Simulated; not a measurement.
Program: an electronic-structure code.

input.yaml

```yaml
accuracy: low
crystal:
  lattice:
    - [5.557486, 0.0, 0.0]
    - [0.0, 5.557486, 0.0]
    - [0.0, 0.0, 18.168114]
  atoms:
    - { symbol: P, position: [0.0, 0.0, 0.0550415] }
    - { symbol: Ir, position: [0.25, 0.75, 0.2844607] }
    - { symbol: Ir, position: [0.25, 0.25, 0.2844607] }
    - { symbol: P, position: [0.0, 0.5, 0.2079876] }
    - { symbol: Ir, position: [0.25, 0.25, 0.1315146] }
    - { symbol: Ir, position: [0.25, 0.75, 0.1315146] }
    - { symbol: P, position: [0.5, 0.0, 0.2079876] }
    - { symbol: Ir, position: [0.75, 0.75, 0.1315146] }
    - { symbol: Ir, position: [0.75, 0.25, 0.1315146] }
    - { symbol: P, position: [0.5, 0.5, 0.0550415] }
    - { symbol: Ir, position: [0.75, 0.25, 0.2844607] }
    - { symbol: Ir, position: [0.75, 0.75, 0.2844607] }
    - { symbol: "N", position: [-0.0193273, 0.7715817, 0.5479353] }
    - { symbol: "N", position: [-0.2206931, 0.7239262, 0.5534394] }
basis:
  ecutwfc: 420.0
kpoints:
  mp_grid: { grid: [3, 3, 1] }
hamiltonian:
  xc: pbe
  dispersion: d3bj
scf:
  occupations: { method: fermi_dirac, width: 0.05 }
  lower_state_search: "off"
  max_iter: 60
md:
  timestep: 1
  n_steps: 25
  ensemble: nve
  initial_velocities: zero
  seed: 398325
  initial_site_velocities:
    - { site: 12, velocity: [0.0, 0.0, -0.023475] }
    - { site: 13, velocity: [0.0, 0.0, -0.023475] }
  constraints: [{ sites: [0, 9] }]
  temperature_schedule: [{ n_steps: 10, end_temperature: 100.0 }]
```

Command:

```bash
$ dft run input.yaml --threads 4 --pin off --max-ram 10240MiB --backend cpu --events-out ev --progress --plain --runs-dir out
```

Question: What happens when this is run?

Answer: The input was rejected before any iteration.

```
Error: invalid value for `md.temperature_schedule`: only applies to ensemble: nvt_langevin, nvt_nose_hoover or npt_langevin, whose set-point it moves — drop it or switch ensemble
```

Timing: the PBE-D3(BJ) dynamics run behind this (14 atoms in its input) lasted 0.05 s of wall time on 4 threads of Intel Xeon Platinum 8375C (Ice Lake), with a peak memory of 0.12 GiB. The host was shared with other jobs. The program was a development build.
